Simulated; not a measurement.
# KF: trial inputs, part 2 of 2

Aim: change settings of a sound input for KF at random, sound and unsound, see how each run ends, and step back from each failure until it runs.

DFT PBE, scalar-relativistic, plane waves, PAW for the reference; the trials change it, as their inputs show. The steps go on from the part before.

These settings were drawn at random to show what each does; none of the numbers is a converged property of the crystal.

The input of step 2, to which the differences refer:

```yaml
crystal:
  lattice:
    - [3.258955, 0.0, 0.0]
    - [0.0, 3.258955, 0.0]
    - [0.0, 0.0, 3.258955]
  atoms:
    - { symbol: K, position: [0.0, 0.0, 0.0] }
    - { symbol: F, position: [0.5, 0.5, 0.5] }
basis:
  ecutwfc: 420
kpoints:
  mp_grid: { grid: [8, 8, 8] }
hamiltonian:
  xc: pbe
scf:
  occupations: { method: gaussian, width: 0.1 }
output:
  forces: true
  stress: true
  eigenvalues: true
```

### 9 Trial 5

Input file input.yaml:

```yaml
crystal:
  lattice:
    - [3.258955, 0.0, 0.0]
    - [0.0, 3.258955, 0.0]
    - [0.0, 0.0, 3.258955]
  atoms:
    - { symbol: K, position: [0.0, 0.0, 0.0] }
    - { symbol: F, position: [0.5, 0.5, 0.5] }
  symmetry: { detect: false }
basis:
  ecutwfc: 260
kpoints:
  mp_grid: { kspacing: 0.99 }
hamiltonian:
  xc: pbe
  dispersion: d4
scf:
  occupations: { method: gaussian, width: 0.1 }
  mixing: { beta: 0.58 }
  max_iter: 40
output:
  forces: true
  stress: true
  eigenvalues: true
  bader: true
```

Launch:

```
> dft run input.yaml --threads 1 --pin off --max-ram 1331MiB --backend cpu --events-out ev --progress --plain --runs-dir out
```

Output, shortened:

```text
Warning: basis.ecutwfc = 260 eV is below the records' recommended 420 eV, and the density's cutoff is lower with it unless basis.ecutrho_ratio is high enough to keep the records' density cutoff: compare with a run at a higher cutoff
Warning: RAYON_NUM_THREADS=1 ignored (pool sized by the plan → 1); use --threads N
[...]
Pseudopotentials: kind: paw
Pseudopotential: K, paw, valence charge 9, recommended cutoff 420 eV (normal), K.paw
Pseudopotential: F, paw, valence charge 7, recommended cutoff 420 eV (normal), F.paw
Functional definition: PBE
[...]
Crystal: 2 atoms, lattice volume = 34.613 Å³
Basis set: ecut = 260 eV, 341 PW (Γ), exchange–correlation on 36×36×36 points (8 copies of the dense FFT grid, shifted against one another)
Bands: 12, of which v1, the nominal top of the filled ones, is band 8 counted from 1 (7 counted from 0)
Symmetry: 1 space group operations
k-points: 8
[...]
SCF iter   1: F=—  HF=-2346.332367 eV  |F-HF|=—  |Δ(HF+E_count)|=         —  Δρ=5.34e-2  dr2=2.63e-1  ethr=1.77e-3  ⟨swp⟩=5.1  Hψ=548  notcnv=0
[...]
SCF iter   6: F=-2346.260555 eV  HF=-2346.260555 eV  |F-HF|=1.13e-8  |Δ(HF+E_count)|=   7.31e-6  Δρ=1.71e-5  dr2=5.78e-8  ethr=6.25e-10  ⟨swp⟩=2.5  Hψ=387  notcnv=0
[...]
SCF converged after 6 iterations
Free energy (F): -2346.260555 eV
[...]
E sigma→0 (E₀):  -2346.260555 eV
Fermi energy:    5.843550 eV
[...]
--- Forces (eV/Å), atoms counted from 1 ---
  atom   1  K      0.00005211     0.00019400     0.00007416
  atom   2  F     -0.00004226     0.00020008     0.00006892
[...]
--- Stress (GPa, compression-positive) ---
        0.559357      -0.000002      -0.000016
       -0.000002       0.559465      -0.000008
       -0.000016      -0.000008       0.559411
  P = ⅓ Tr σ = 0.5594 GPa (5.594 kbar)
--- Band table (eV; the first three rows and the last of 8) ---
  k-point 0: bands = ["-24.3819", "-16.5702", "-7.3924", "-7.3923", "-7.3923", "2.5478", "2.5478", "2.5478", "8.9561", "11.0398", "11.0398", "16.4044"]
[...]
--- Bader charges: 2 sites ---
  site symbol  charge [e]  shift [e]
     0      K      0.8977     0.0000
     1      F     -0.8977     0.0000
  estimated error of the sums over rays = 6.8e-5 e
```

It took 19 s on 1 thread of an x86-64 CPU, shared host; peak memory 0.27 GiB.

The run converges in 6 SCF iterations on 8 irreducible k-points: pressure 0.56 GPa, gap between the k-points 6.23 eV. It warns that the cutoff lies under the recommended one.

### 10 Trial 6

Input file input.yaml:

```yaml
crystal:
  lattice:
    - [3.258955, 0.0, 0.0]
    - [0.0, 3.258955, 0.0]
    - [0.0, 0.0, 3.258955]
  atoms:
    - { symbol: K, position: [0.0, 0.0, 0.0] }
    - { symbol: F, position: [0.5, 0.5, 0.5] }
total_charge: 1
basis:
  ecutwfc: "40 Ry"
  ecutrho_ratio: 3
kpoints:
  mp_grid: { grid: [4, 4, 4] }
hamiltonian:
  xc: lda
scf:
  occupations: { method: cold, width: 0.0078 }
output:
  forces: true
  stress: true
  eigenvalues: true
  optics: { e_range: [0, 10], sigma: 0.2 }
```

Launch:

```
> dft run input.yaml --threads 1 --pin off --max-ram 1331MiB --backend cpu --events-out ev --progress --plain --runs-dir out
```

Output, shortened:

```text
Warning: basis.ecutrho_ratio = 3 (ecutrho = 1632.68317475928 eV) is below the records' recommended 1680 eV
settings of this run that can trade accuracy for cost: basis.ecutrho_ratio < 4. Do not mix this run's numbers with those of runs without the same settings; the input reference describes each key
Warning: RAYON_NUM_THREADS=1 ignored (pool sized by the plan → 1); use --threads N
[...]
Pseudopotentials: kind: paw
Pseudopotential: K, paw, valence charge 9, recommended cutoff 420 eV (normal), K.paw
Pseudopotential: F, paw, valence charge 7, recommended cutoff 420 eV (normal), F.paw
Functional definition: SPW92
[...]
Crystal: 2 atoms, lattice volume = 34.613 Å³
Basis set: ecut = 544.22772491976 eV, 1021 PW (Γ)
Bands: 12, of which v1, the nominal top of the filled ones, is band 8 counted from 1 (7 counted from 0)
Symmetry: 48 space group operations
Space group: Pm-3m (ITA 221), of the structure as read, at distance tolerance 3.3e-5 Å
k-points: 10 of 64
[...]
Free energy (F): -2293.030050 eV
[...]
E sigma→0 (E₀):  -2293.029986 eV
Entropy (-TS):   -0.000190 eV (-0.095 meV/atom)
Fermi energy:    -1.516700 eV
[...]
--- Forces (eV/Å), atoms counted from 1 ---
  atom   1  K     -0.00000000    -0.00000000    -0.00000000
  atom   2  F      0.00000000     0.00000000     0.00000000
[...]
--- Stress (GPa, compression-positive) ---
       22.551966      -0.000000       0.000000
       -0.000000      22.551966      -0.000000
        0.000000      -0.000000      22.551966
  P = ⅓ Tr σ = 22.5520 GPa (225.520 kbar)
--- Band table (eV; the first three rows and the last of 10) ---
  k-point 0: bands = ["-22.9711", "-20.0237", "-6.2222", "-6.2222", "-6.2222", "-1.4317", "-1.4317", "-1.4317", "8.6453", "11.4631", "11.4631", "17.1101"]
[...]
settings of this run that can trade accuracy for cost: basis.ecutrho_ratio < 4. Do not mix this run's numbers with those of runs without the same settings; the input reference describes each key
```

Wall time 30 s (1 thread of an x86-64 CPU, shared host); peak memory 0.4 GiB.

The run converges in 9 SCF iterations on 10 irreducible k-points: pressure 22.55 GPa (with the neutralising background of the charged cell), no gap on the mesh. It warns that the density cutoff lies under the recommended one.

### 11 Trial 7

Changes to input.yaml since step 2:

```diff
@@ -20 +20,5 @@
   eigenvalues: true
+relax:
+  adjacent_minimum: "off"
+  f_tol: 0.05
+  max_steps: 30
```

Launch:

```
> dft run input.yaml --threads 1 --pin off --max-ram 1331MiB --backend cpu --events-out ev --progress --plain --runs-dir out
```

Output, shortened:

```text
Warning: output.stress: scf.convergence.dr2_threshold = 1e-7 eV (the SCF's general default) is looser than the 2e-10 eV advised for a printed stress (1e-10 eV for each atom of the cell: 2). What an SCF threshold leaves in a stress goes as its square root, and in the free energy as the [...]
Warning: RAYON_NUM_THREADS=1 ignored (pool sized by the plan → 1); use --threads N
[...]
Pseudopotentials: kind: paw
Pseudopotential: K, paw, valence charge 9, recommended cutoff 420 eV (normal), K.paw
Pseudopotential: F, paw, valence charge 7, recommended cutoff 420 eV (normal), F.paw
Functional definition: PBE
[...]
Crystal: 2 atoms, lattice volume = 34.613 Å³
Basis set: ecut = 420 eV, 691 PW (Γ), exchange–correlation on 48×48×48 points (8 copies of the dense FFT grid, shifted against one another)
Bands: 12, of which v1, the nominal top of the filled ones, is band 8 counted from 1 (7 counted from 0)
Symmetry: 48 space group operations
Space group: Pm-3m (ITA 221), of the structure as read, at distance tolerance 3.3e-5 Å
k-points: 35 of 512
[...]
relax step   1: F+E_penalty+E_count = -2348.59709183 eV  Δ(F+E_penalty+E_count) = +0.000e0 eV  max|allowed force component| = 1.275e-29 eV/Å  Δτ_max = 0.0000 Å  (6 SCF iters, accepted)
SCF converged after 6 iterations
Free energy (F): -2348.597092 eV
[...]
E sigma→0 (E₀):  -2348.597092 eV
Fermi energy:    5.804613 eV
[...]
--- Forces (eV/Å), atoms counted from 1 ---
  atom   1  K      0.00000000     0.00000000    -0.00000000
  atom   2  F     -0.00000000    -0.00000000     0.00000000
[...]
--- Stress (GPa, compression-positive) ---
       -0.004341       0.000000       0.000000
        0.000000      -0.004341       0.000000
        0.000000       0.000000      -0.004341
  P = ⅓ Tr σ = -0.0043 GPa (-0.043 kbar)
--- Band table (eV; the first three rows and the last of 35) ---
  k-point 0: bands = ["-24.3398", "-16.2288", "-7.3715", "-7.3715", "-7.3715", "2.6161", "2.6161", "2.6161", "8.9403", "10.9670", "10.9670", "16.3006"]
[...]
--- Relaxed structure (1 steps of the walk, 1 accepted, 0 SCFs on fresh bases) ---
  F+E_penalty+E_count = -2348.59709183 eV   max|allowed force component| = 1.275e-29 eV/Å
  atoms:
    - { symbol: K, position: [0.0, 0.0, 0.0] }
    - { symbol: F, position: [0.5000000000000001, 0.5000000000000001, 0.5000000000000001] }
```

Wall time 3.2 s (1 thread of an x86-64 CPU, shared host); peak memory 0.3 GiB.

The relaxation ends after 1 steps and 6 SCF iterations, 0.00 meV per atom under its start, at 17.31 Å³/atom: the reference's energy to 0.01 meV per atom, pressure 0.00 GPa, gap between the k-points 6.27 eV.

### 12 Summary of the trials

This closing draws on all 2 parts.

```
trial                                                                                                                                                               keys drawn  first outcome              set back  last run, energy against the reference (per atom)  its CPU time
    1                                                                                                                    the wavefunction cutoff, the SCF limits, the k-points      converged                  none                                          -2.15 meV         1.3 s
    2                                                                             the structure, the dispersion correction, the k-points, the mixing, the task, the functional      converged                  none                                                n/a         2.3 s
    3                                                                                                   the k-points, the mixing, the density cutoff, the task, the functional        refused  the mixing, the task                                                n/a         1.1 s
    4  the Hubbard term, the band count, the structure, the SCF limits, the k-points, the occupations, the outputs asked, the task, the functional, the grid and accuracy keys      converged                  none                                                n/a           6 s
    5                                       the dispersion correction, the wavefunction cutoff, the SCF limits, the k-points, the mixing, the outputs asked, the symmetry keys      converged                  none                                                n/a          19 s
    6                                                         the charge, the wavefunction cutoff, the k-points, the occupations, the density cutoff, the task, the functional      converged                  none                                                n/a          29 s
    7                                                                                                                                                                 the task      converged                  none                                           0.00 meV         2.5 s
```

Of the 7 drawn inputs in this table 6 converged at once. Energies (at zero smearing) are compared only where functional, U, dispersion, potentials, charge, fields and number of atoms are the reference's. Settings here are deliberately varied, not converged.
